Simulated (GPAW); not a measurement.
## TePb2S: phonons with PBE

Crystal: TePb2S.

```xyz
4
Lattice="2.2220 1.2829 7.2599 -2.2220 1.2829 7.2599 0.0000 -2.5657 7.2599" Properties=species:S:1:pos:R:3 pbc="T T T"
Pb    0.0000    0.0000    5.6254
Pb    0.0000    0.0000   16.1542
Te    0.0000    0.0000   10.8898
S     0.0000    0.0000    0.0000
```

The cell comes from a database or a generator and needn't be the stable form of this composition.

```json
{
  "Program": "GPAW 26.7.0",
  "Task": "phonons",
  "Functional": "PBE",
  "Potentials or basis": "GPAW PAW data sets (gpaw-data 1.2.1)",
  "Cutoff": "510 eV",
  "Basis": "pw",
  "k mesh": "5 × 5 × 5",
  "Occupations": "fermi-dirac, width 0.05 eV",
  "Spin": "no spin polarisation",
  "Maxiter": "150",
  "Convergence": "density=1e-06 eigenstates=1e-09",
  "Supercell": "1 × 1 × 1",
  "Supercell k mesh": "5 × 5 × 5",
  "Displacement": "0.01",
  "Relaxed first": "cell",
  "Ecut relax": "600"
}
```

```json
{
  "Relaxed volume": "30.85 Å³/atom",
  "Relaxed cell": "a = 7.684 Å, b = 7.684 Å, c = 7.684 Å, α = 33.55°, β = 33.55°, γ = 33.55°",
  "Space group after relaxing (to 0.05 Å)": "R-3m (No. 166)",
  "Pressure after relaxing": "0.0 GPa",
  "Band gap on the k mesh": "0.69 eV, direct",
  "Highest phonon frequency at Γ, LO-TO splitting left out": "158 cm⁻¹",
  "Most unstable mode": "22i cm⁻¹"
}
```

Forces on the atoms (eV/Å):
```
Pb   0.000  0.000  0.003
Pb   0.000  0.000 -0.003
Te   0.000  0.000  0.000
S    0.000  0.000  0.000
```

Final structure:
```
Pb Te S
1.0
     2.21754    1.28030    7.24428
    -2.21754    1.28030    7.24428
     0.00000   -2.56059    7.24428
Pb Te S
2 1 1
Direct
  0.25837 0.25837 0.25837
  0.74163 0.74163 0.74163
  0.50000 0.50000 0.50000
  0.00000 0.00000 0.00000
```

Levels at points of the mesh, in eV from the valence-band top:
| k point | band 18 | band 19 | band 20 | band 21 | band 22 | band 23 |
| --- | --- | --- | --- | --- | --- | --- |
| (0.00, 0.00, 0.00) | -0.69 | -0.69 | 0.00 | 0.69 | 1.63 | 1.63 |

Phonon frequencies in cm⁻¹ (negative: imaginary):
```csv
q point,frequencies
"(0.000, 0.000, 0.000)",-22 -9 -9 0 0 0 50 50 93 132 132 158
```

It took 16 min on 1 thread of Intel(R) Xeon(R) Platinum 8375C CPU @ 2.90GHz (Ice Lake), on a shared host, peak memory 0.68 GiB.

Caveat: the cutoff is short for stress and forces, so pressures can be off by a GPa or more; some modes are imaginary; the LO-TO splitting is left out; spin-orbit coupling is left out, which as a rule narrows the gap of such compounds by several tenths of an eV; an odd mesh through Γ misses points on the zone boundary, where band edges often lie; the program warned that so skewed a cell can give wrong results.
